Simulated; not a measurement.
# GeNH₂ (quartet): PBE, BLYP, r2SCAN, B97M-V, PBE0, B3LYP over vertical spin and charge gaps, def2-QZVPP, part 2 of 3

Gaussian basis; def2-QZVPP, all electrons in the functionals. Earlier steps stand in the parts before.

**14. r2SCAN, charge 0, sextet**

in.yaml reads:

```yaml
crystal:
  periodic: [false, false, false]
  atoms:
    - {symbol: Ge, position_ang: [-0.034571, 0.000000, 0.295847]}
    - {symbol: N, position_ang: [0.072436, 0.000001, -1.645848]}
    - {symbol: H, position_ang: [0.742421, -1.258240, 0.775123]}
    - {symbol: H, position_ang: [0.742420, 1.258240, 0.775124]}
basis:
  gaussian: {orbitals: "def2-QZVPP.json"}
magnetization: {spin_polarized: true, initial_magnetization: 5}
hamiltonian: {xc: {name: r2SCAN}}
```

On the command line:

```
$ dft run in.yaml --threads 2 --pin off --events-out ev --progress --plain --max-ram 24576MiB --backend cuda --devices 0, --max-vram 18GiB
```

The log of the run (excerpt; [...] marks lines left out):

```text
Functional definition: r2SCAN
  name "r2SCAN"
  cite "Furness, Kaplan, Ning, Perdew & Sun, J. Phys. Chem. Lett. 11, 8208 (2020) doi:10.1021/acs.jpclett.0c02405"
  cite "Furness, Kaplan, Ning, Perdew & Sun, J. Phys. Chem. Lett. 11, 9248 (2020) doi:10.1021/acs.jpclett.0c03077"
  parent r2scan
[...]
804 factors; their error is unknown
[...]
mean field -58030.90545913 eV, -2132.5964408626 hartree, gradient 5.4e-5 eV, S^2 8.758350; 3 other end points of the search recorded, 0 dependent functions left out
reference -58030.90547488 eV, -2132.5964414412 hartree; 23, 18 occupied and 183, 188 virtual orbitals, 804 factors
Total energy: -58030.90547488 eV, -2132.5964414412 hartree
```

Wall time 4.9 s (1 × H100 (card shared with other runs) with 2 threads of AMD EPYC 7R13, shared host); peak host memory 0.83 GiB.

From the report: ⟨S²⟩ of the determinant 8.758 (pure sextet: 8.75).

From charge 0, quartet: +5.926 eV.

**15. r2SCAN, charge 1, triplet**

in.yaml: that of step 14 with these lines changed.

```diff
@@ -9,3 +9,4 @@
   gaussian: {orbitals: "def2-QZVPP.json"}
-magnetization: {spin_polarized: true, initial_magnetization: 5}
+total_charge: 1
+magnetization: {spin_polarized: true, initial_magnetization: 2}
 hamiltonian: {xc: {name: r2SCAN}}
```

Launched as before.

The log of the run (excerpt; [...] marks lines left out):

```text
Functional definition: r2SCAN
  name "r2SCAN"
  cite "Furness, Kaplan, Ning, Perdew & Sun, J. Phys. Chem. Lett. 11, 8208 (2020) doi:10.1021/acs.jpclett.0c02405"
  cite "Furness, Kaplan, Ning, Perdew & Sun, J. Phys. Chem. Lett. 11, 9248 (2020) doi:10.1021/acs.jpclett.0c03077"
  parent r2scan
[...]
804 factors; their error is unknown
[...]
mean field -58027.89007379 eV, -2132.4856274951 hartree, gradient 3.8e-5 eV, S^2 2.102997; 2 other end points of the search recorded, 0 dependent functions left out
reference -58027.89008845 eV, -2132.4856280340 hartree; 21, 19 occupied and 185, 187 virtual orbitals, 804 factors
Total energy: -58027.89008845 eV, -2132.4856280340 hartree
```

Wall time 6 s (1 × H100 (card shared with other runs) with 2 threads of AMD EPYC 7R13, shared host); peak host memory 0.83 GiB.

From the report: ⟨S²⟩ of the determinant 2.103 (pure triplet: 2.00).

From charge 0, quartet: +8.942 eV.

**16. r2SCAN, charge 1, quintet**

in.yaml: that of step 15 with these lines changed.

```diff
@@ -10,3 +10,3 @@
 total_charge: 1
-magnetization: {spin_polarized: true, initial_magnetization: 2}
+magnetization: {spin_polarized: true, initial_magnetization: 4}
 hamiltonian: {xc: {name: r2SCAN}}
```

The command is unchanged.

The log of the run (excerpt; [...] marks lines left out):

```text
Functional definition: r2SCAN
  name "r2SCAN"
  cite "Furness, Kaplan, Ning, Perdew & Sun, J. Phys. Chem. Lett. 11, 8208 (2020) doi:10.1021/acs.jpclett.0c02405"
  cite "Furness, Kaplan, Ning, Perdew & Sun, J. Phys. Chem. Lett. 11, 9248 (2020) doi:10.1021/acs.jpclett.0c03077"
  parent r2scan
[...]
804 factors; their error is unknown
[...]
mean field -58026.23239719 eV, -2132.4247090038 hartree, gradient 3.3e-5 eV, S^2 6.011552; 3 other end points of the search recorded, 0 dependent functions left out
reference -58026.23241324 eV, -2132.4247095937 hartree; 22, 18 occupied and 184, 188 virtual orbitals, 804 factors
Total energy: -58026.23241324 eV, -2132.4247095937 hartree
```

Wall time 6.5 s (1 × H100 (card shared with other runs) with 2 threads of AMD EPYC 7R13, shared host); peak host memory 0.82 GiB.

From the report: ⟨S²⟩ of the determinant 6.012 (pure quintet: 6.00).

From charge 0, quartet: +10.599 eV.

**17. B97M-V, charge 0, quartet**

in.yaml: that of step 16 with these lines changed.

```diff
@@ -9,4 +9,3 @@
   gaussian: {orbitals: "def2-QZVPP.json"}
-total_charge: 1
-magnetization: {spin_polarized: true, initial_magnetization: 4}
-hamiltonian: {xc: {name: r2SCAN}}
+magnetization: {spin_polarized: true, initial_magnetization: 3}
+hamiltonian: {xc: {name: B97M-V}}
```

Same command.

The log of the run (excerpt; [...] marks lines left out):

```text
Functional definition: B97M-V
  name "B97M-V"
  cite "Mardirossian & Head-Gordon, J. Chem. Phys. 142, 074111 (2015) doi:10.1063/1.4907719"
  cite "Becke, J. Chem. Phys. 107, 8554 (1997) doi:10.1063/1.475007"
  cite "Vydrov & Van Voorhis, J. Chem. Phys. 133, 244103 (2010) doi:10.1063/1.3521275"
  # Of w^i u^j: cxij and so on, Table III.
[...]
  gx(w, u) = cx00 + cx01*u + cx02*u^2 + (cx10 + cx11*u)*w
[...]
  gos(w, u) = cos00 + cos01*u + cos03*u^3 + cos10*w + cos32*w^3*u^2
[...]
      + integral(e_c_pw_mod_opposite_spin*gos(b97_w_opposite, b97_u_opposite)) + vv10(b, c)
804 factors; their error is unknown
[...]
mean field -58026.92725993 eV, -2132.4502447385 hartree, gradient 4.3e-5 eV, S^2 3.762871; 0 other end points of the search recorded, 0 dependent functions left out
reference -58026.92731865 eV, -2132.4502468963 hartree; 22, 19 occupied and 184, 187 virtual orbitals, 804 factors
Total energy: -58026.92731865 eV, -2132.4502468963 hartree
```

Wall time 3.2 s (1 × H100 (card shared with other runs) with 2 threads of AMD EPYC 7R13, shared host); peak host memory 0.87 GiB.

From the report: ⟨S²⟩ of the determinant 3.763 (pure quartet: 3.75).

**18. B97M-V, charge 0, doublet**

in.yaml: that of step 17 with these lines changed.

```diff
@@ -9,3 +9,3 @@
   gaussian: {orbitals: "def2-QZVPP.json"}
-magnetization: {spin_polarized: true, initial_magnetization: 3}
+magnetization: {spin_polarized: true, initial_magnetization: 1}
 hamiltonian: {xc: {name: B97M-V}}
```

The command is unchanged.

The log of the run (excerpt; [...] marks lines left out):

```text
Functional definition: B97M-V
  name "B97M-V"
  cite "Mardirossian & Head-Gordon, J. Chem. Phys. 142, 074111 (2015) doi:10.1063/1.4907719"
  cite "Becke, J. Chem. Phys. 107, 8554 (1997) doi:10.1063/1.475007"
  cite "Vydrov & Van Voorhis, J. Chem. Phys. 133, 244103 (2010) doi:10.1063/1.3521275"
  # Of w^i u^j: cxij and so on, Table III.
[...]
  gx(w, u) = cx00 + cx01*u + cx02*u^2 + (cx10 + cx11*u)*w
[...]
  gos(w, u) = cos00 + cos01*u + cos03*u^3 + cos10*w + cos32*w^3*u^2
[...]
      + integral(e_c_pw_mod_opposite_spin*gos(b97_w_opposite, b97_u_opposite)) + vv10(b, c)
804 factors; their error is unknown
[...]
mean field -58027.50896719 eV, -2132.4716220859 hartree, gradient 5.8e-5 eV, S^2 1.287385; 1 other end points of the search recorded, 0 dependent functions left out
reference -58027.50902439 eV, -2132.4716241880 hartree; 21, 20 occupied and 185, 186 virtual orbitals, 804 factors
Total energy: -58027.50902439 eV, -2132.4716241880 hartree
```

It took 8.5 s on 1 × H100 (card shared with other runs) with 2 threads of AMD EPYC 7R13, shared host; peak host memory 0.88 GiB.

From the report: ⟨S²⟩ of the determinant 1.287 (pure doublet: 0.75). The determinant is far from a pure spin state, so its energy mixes those of several spin states (harmless only where they are near-degenerate, as at dissociation).

From charge 0, quartet: -0.582 eV.

**19. B97M-V, charge 0, sextet**

in.yaml: that of step 18 with these lines changed.

```diff
@@ -9,3 +9,3 @@
   gaussian: {orbitals: "def2-QZVPP.json"}
-magnetization: {spin_polarized: true, initial_magnetization: 1}
+magnetization: {spin_polarized: true, initial_magnetization: 5}
 hamiltonian: {xc: {name: B97M-V}}
```

Same command.

The log of the run (excerpt; [...] marks lines left out):

```text
Functional definition: B97M-V
  name "B97M-V"
  cite "Mardirossian & Head-Gordon, J. Chem. Phys. 142, 074111 (2015) doi:10.1063/1.4907719"
  cite "Becke, J. Chem. Phys. 107, 8554 (1997) doi:10.1063/1.475007"
  cite "Vydrov & Van Voorhis, J. Chem. Phys. 133, 244103 (2010) doi:10.1063/1.3521275"
  # Of w^i u^j: cxij and so on, Table III.
[...]
  gx(w, u) = cx00 + cx01*u + cx02*u^2 + (cx10 + cx11*u)*w
[...]
  gos(w, u) = cos00 + cos01*u + cos03*u^3 + cos10*w + cos32*w^3*u^2
[...]
      + integral(e_c_pw_mod_opposite_spin*gos(b97_w_opposite, b97_u_opposite)) + vv10(b, c)
804 factors; their error is unknown
[...]
mean field -58020.92430069 eV, -2132.2296400554 hartree, gradient 5.1e-5 eV, S^2 8.757002; 3 other end points of the search recorded, 0 dependent functions left out
reference -58020.92435866 eV, -2132.2296421857 hartree; 23, 18 occupied and 183, 188 virtual orbitals, 804 factors
Total energy: -58020.92435866 eV, -2132.2296421857 hartree
```

It took 6 s on 1 × H100 (card shared with other runs) with 2 threads of AMD EPYC 7R13, shared host; peak host memory 0.87 GiB.

From the report: ⟨S²⟩ of the determinant 8.757 (pure sextet: 8.75).

From charge 0, quartet: +6.003 eV.

**20. B97M-V, charge 1, triplet**

in.yaml: that of step 19 with these lines changed.

```diff
@@ -9,3 +9,4 @@
   gaussian: {orbitals: "def2-QZVPP.json"}
-magnetization: {spin_polarized: true, initial_magnetization: 5}
+total_charge: 1
+magnetization: {spin_polarized: true, initial_magnetization: 2}
 hamiltonian: {xc: {name: B97M-V}}
```

Launched as before.

The log of the run (excerpt; [...] marks lines left out):

```text
Functional definition: B97M-V
  name "B97M-V"
  cite "Mardirossian & Head-Gordon, J. Chem. Phys. 142, 074111 (2015) doi:10.1063/1.4907719"
  cite "Becke, J. Chem. Phys. 107, 8554 (1997) doi:10.1063/1.475007"
  cite "Vydrov & Van Voorhis, J. Chem. Phys. 133, 244103 (2010) doi:10.1063/1.3521275"
  # Of w^i u^j: cxij and so on, Table III.
[...]
  gx(w, u) = cx00 + cx01*u + cx02*u^2 + (cx10 + cx11*u)*w
[...]
  gos(w, u) = cos00 + cos01*u + cos03*u^3 + cos10*w + cos32*w^3*u^2
[...]
      + integral(e_c_pw_mod_opposite_spin*gos(b97_w_opposite, b97_u_opposite)) + vv10(b, c)
804 factors; their error is unknown
[...]
mean field -58018.11784311 eV, -2132.1265046415 hartree, gradient 6.3e-5 eV, S^2 2.060940; 3 other end points of the search recorded, 0 dependent functions left out
reference -58018.11790090 eV, -2132.1265067654 hartree; 21, 19 occupied and 185, 187 virtual orbitals, 804 factors
Total energy: -58018.11790090 eV, -2132.1265067654 hartree
```

It took 12 s on 1 × H100 (card shared with other runs) with 2 threads of AMD EPYC 7R13, shared host; peak host memory 0.87 GiB.

From the report: ⟨S²⟩ of the determinant 2.061 (pure triplet: 2.00).

From charge 0, quartet: +8.809 eV.

**21. B97M-V, charge 1, quintet**

in.yaml: that of step 20 with these lines changed.

```diff
@@ -10,3 +10,3 @@
 total_charge: 1
-magnetization: {spin_polarized: true, initial_magnetization: 2}
+magnetization: {spin_polarized: true, initial_magnetization: 4}
 hamiltonian: {xc: {name: B97M-V}}
```

Launched as before.

The log of the run (excerpt; [...] marks lines left out):

```text
Functional definition: B97M-V
  name "B97M-V"
  cite "Mardirossian & Head-Gordon, J. Chem. Phys. 142, 074111 (2015) doi:10.1063/1.4907719"
  cite "Becke, J. Chem. Phys. 107, 8554 (1997) doi:10.1063/1.475007"
  cite "Vydrov & Van Voorhis, J. Chem. Phys. 133, 244103 (2010) doi:10.1063/1.3521275"
  # Of w^i u^j: cxij and so on, Table III.
[...]
  gx(w, u) = cx00 + cx01*u + cx02*u^2 + (cx10 + cx11*u)*w
[...]
  gos(w, u) = cos00 + cos01*u + cos03*u^3 + cos10*w + cos32*w^3*u^2
[...]
      + integral(e_c_pw_mod_opposite_spin*gos(b97_w_opposite, b97_u_opposite)) + vv10(b, c)
804 factors; their error is unknown
[...]
mean field -58016.25812577 eV, -2132.0581612900 hartree, gradient 7.4e-5 eV, S^2 6.008727; 3 other end points of the search recorded, 0 dependent functions left out
reference -58016.25818735 eV, -2132.0581635529 hartree; 22, 18 occupied and 184, 188 virtual orbitals, 804 factors
Total energy: -58016.25818735 eV, -2132.0581635529 hartree
```

It took 6.5 s on 1 × H100 (card shared with other runs) with 2 threads of AMD EPYC 7R13, shared host; peak host memory 0.88 GiB.

From the report: ⟨S²⟩ of the determinant 6.009 (pure quintet: 6.00).

From charge 0, quartet: +10.669 eV.

**22. PBE0, charge 0, quartet**

in.yaml: that of step 21 with these lines changed.

```diff
@@ -9,4 +9,4 @@
   gaussian: {orbitals: "def2-QZVPP.json"}
-total_charge: 1
-magnetization: {spin_polarized: true, initial_magnetization: 4}
-hamiltonian: {xc: {name: B97M-V}}
+magnetization: {spin_polarized: true, initial_magnetization: 3}
+hamiltonian: {xc: {name: PBE0}}
+output: {orbitals: {seedname: orbitals}}
```

Launched as before.

The log of the run (excerpt; [...] marks lines left out):

```text
Functional definition: PBE0
  name "PBE0"
  cite "Adamo & Barone, J. Chem. Phys. 110, 6158 (1999) doi:10.1063/1.478522"
  cite "Perdew, Burke & Ernzerhof, Phys. Rev. Lett. 77, 3865 (1996) doi:10.1103/PhysRevLett.77.3865"
  parent pbe
[...]
851 factors; their error is unknown
[...]
mean field -58028.92263521 eV, -2132.5235734276 hartree, gradient 4.4e-5 eV, S^2 3.759798; 0 other end points of the search recorded, 0 dependent functions left out
reference -58028.92266715 eV, -2132.5235746012 hartree; 22, 19 occupied and 184, 187 virtual orbitals, 851 factors
Total energy: -58028.92266715 eV, -2132.5235746012 hartree
```

It took 3.7 s on 1 × H100 (card shared with other runs) with 2 threads of AMD EPYC 7R13, shared host; peak host memory 0.81 GiB.

From the report: ⟨S²⟩ of the determinant 3.760 (pure quartet: 3.75).

**23. PBE0, charge 0, doublet**

in.yaml: that of step 22 with these lines changed.

```diff
@@ -9,3 +9,3 @@
   gaussian: {orbitals: "def2-QZVPP.json"}
-magnetization: {spin_polarized: true, initial_magnetization: 3}
+magnetization: {spin_polarized: true, initial_magnetization: 1}
 hamiltonian: {xc: {name: PBE0}}
```

Launched as before.

The log of the run (excerpt; [...] marks lines left out):

```text
Functional definition: PBE0
  name "PBE0"
  cite "Adamo & Barone, J. Chem. Phys. 110, 6158 (1999) doi:10.1063/1.478522"
  cite "Perdew, Burke & Ernzerhof, Phys. Rev. Lett. 77, 3865 (1996) doi:10.1103/PhysRevLett.77.3865"
  parent pbe
[...]
851 factors; their error is unknown
[...]
mean field -58029.45728650 eV, -2132.5432215002 hartree, gradient 2.8e-5 eV, S^2 1.418309; 3 other end points of the search recorded, 0 dependent functions left out
reference -58029.45731718 eV, -2132.5432226274 hartree; 21, 20 occupied and 185, 186 virtual orbitals, 851 factors
Total energy: -58029.45731718 eV, -2132.5432226274 hartree
```

Wall time 8.5 s (1 × H100 (card shared with other runs) with 2 threads of AMD EPYC 7R13, shared host); peak host memory 0.84 GiB.

From the report: ⟨S²⟩ of the determinant 1.418 (pure doublet: 0.75). The determinant is far from a pure spin state, so its energy mixes those of several spin states (harmless only where they are near-degenerate, as at dissociation).

From charge 0, quartet: -0.535 eV.

**24. PBE0, charge 0, sextet**

in.yaml: that of step 23 with these lines changed.

```diff
@@ -9,3 +9,3 @@
   gaussian: {orbitals: "def2-QZVPP.json"}
-magnetization: {spin_polarized: true, initial_magnetization: 1}
+magnetization: {spin_polarized: true, initial_magnetization: 5}
 hamiltonian: {xc: {name: PBE0}}
```

Launched as before.

The log of the run (excerpt; [...] marks lines left out):

```text
Functional definition: PBE0
  name "PBE0"
  cite "Adamo & Barone, J. Chem. Phys. 110, 6158 (1999) doi:10.1063/1.478522"
  cite "Perdew, Burke & Ernzerhof, Phys. Rev. Lett. 77, 3865 (1996) doi:10.1103/PhysRevLett.77.3865"
  parent pbe
[...]
851 factors; their error is unknown
[...]
mean field -58022.93979104 eV, -2132.3037079597 hartree, gradient 2.9e-5 eV, S^2 8.756002; 0 other end points of the search recorded, 0 dependent functions left out
reference -58022.93982283 eV, -2132.3037091277 hartree; 23, 18 occupied and 183, 188 virtual orbitals, 851 factors
Total energy: -58022.93982283 eV, -2132.3037091277 hartree
```

Wall time 2.4 s (1 × H100 (card shared with other runs) with 2 threads of AMD EPYC 7R13, shared host); peak host memory 0.81 GiB.

From the report: ⟨S²⟩ of the determinant 8.756 (pure sextet: 8.75).

From charge 0, quartet: +5.983 eV.

**25. PBE0, charge 1, triplet**

in.yaml: that of step 24 with these lines changed.

```diff
@@ -9,3 +9,4 @@
   gaussian: {orbitals: "def2-QZVPP.json"}
-magnetization: {spin_polarized: true, initial_magnetization: 5}
+total_charge: 1
+magnetization: {spin_polarized: true, initial_magnetization: 2}
 hamiltonian: {xc: {name: PBE0}}
```

Launched as before.

The log of the run (excerpt; [...] marks lines left out):

```text
Functional definition: PBE0
  name "PBE0"
  cite "Adamo & Barone, J. Chem. Phys. 110, 6158 (1999) doi:10.1063/1.478522"
  cite "Perdew, Burke & Ernzerhof, Phys. Rev. Lett. 77, 3865 (1996) doi:10.1103/PhysRevLett.77.3865"
  parent pbe
[...]
851 factors; their error is unknown
[...]
mean field -58020.01452487 eV, -2132.1962064105 hartree, gradient 2.5e-5 eV, S^2 2.055247; 2 other end points of the search recorded, 0 dependent functions left out
reference -58020.01455422 eV, -2132.1962074890 hartree; 21, 19 occupied and 185, 187 virtual orbitals, 851 factors
Total energy: -58020.01455422 eV, -2132.1962074890 hartree
```

Run time: 7.5 s. Hardware: 1 × H100 (card shared with other runs) with 2 threads of AMD EPYC 7R13, shared host; peak host memory 0.82 GiB.

From the report: ⟨S²⟩ of the determinant 2.055 (pure triplet: 2.00).

From charge 0, quartet: +8.908 eV.

[end of part 2 of 3]
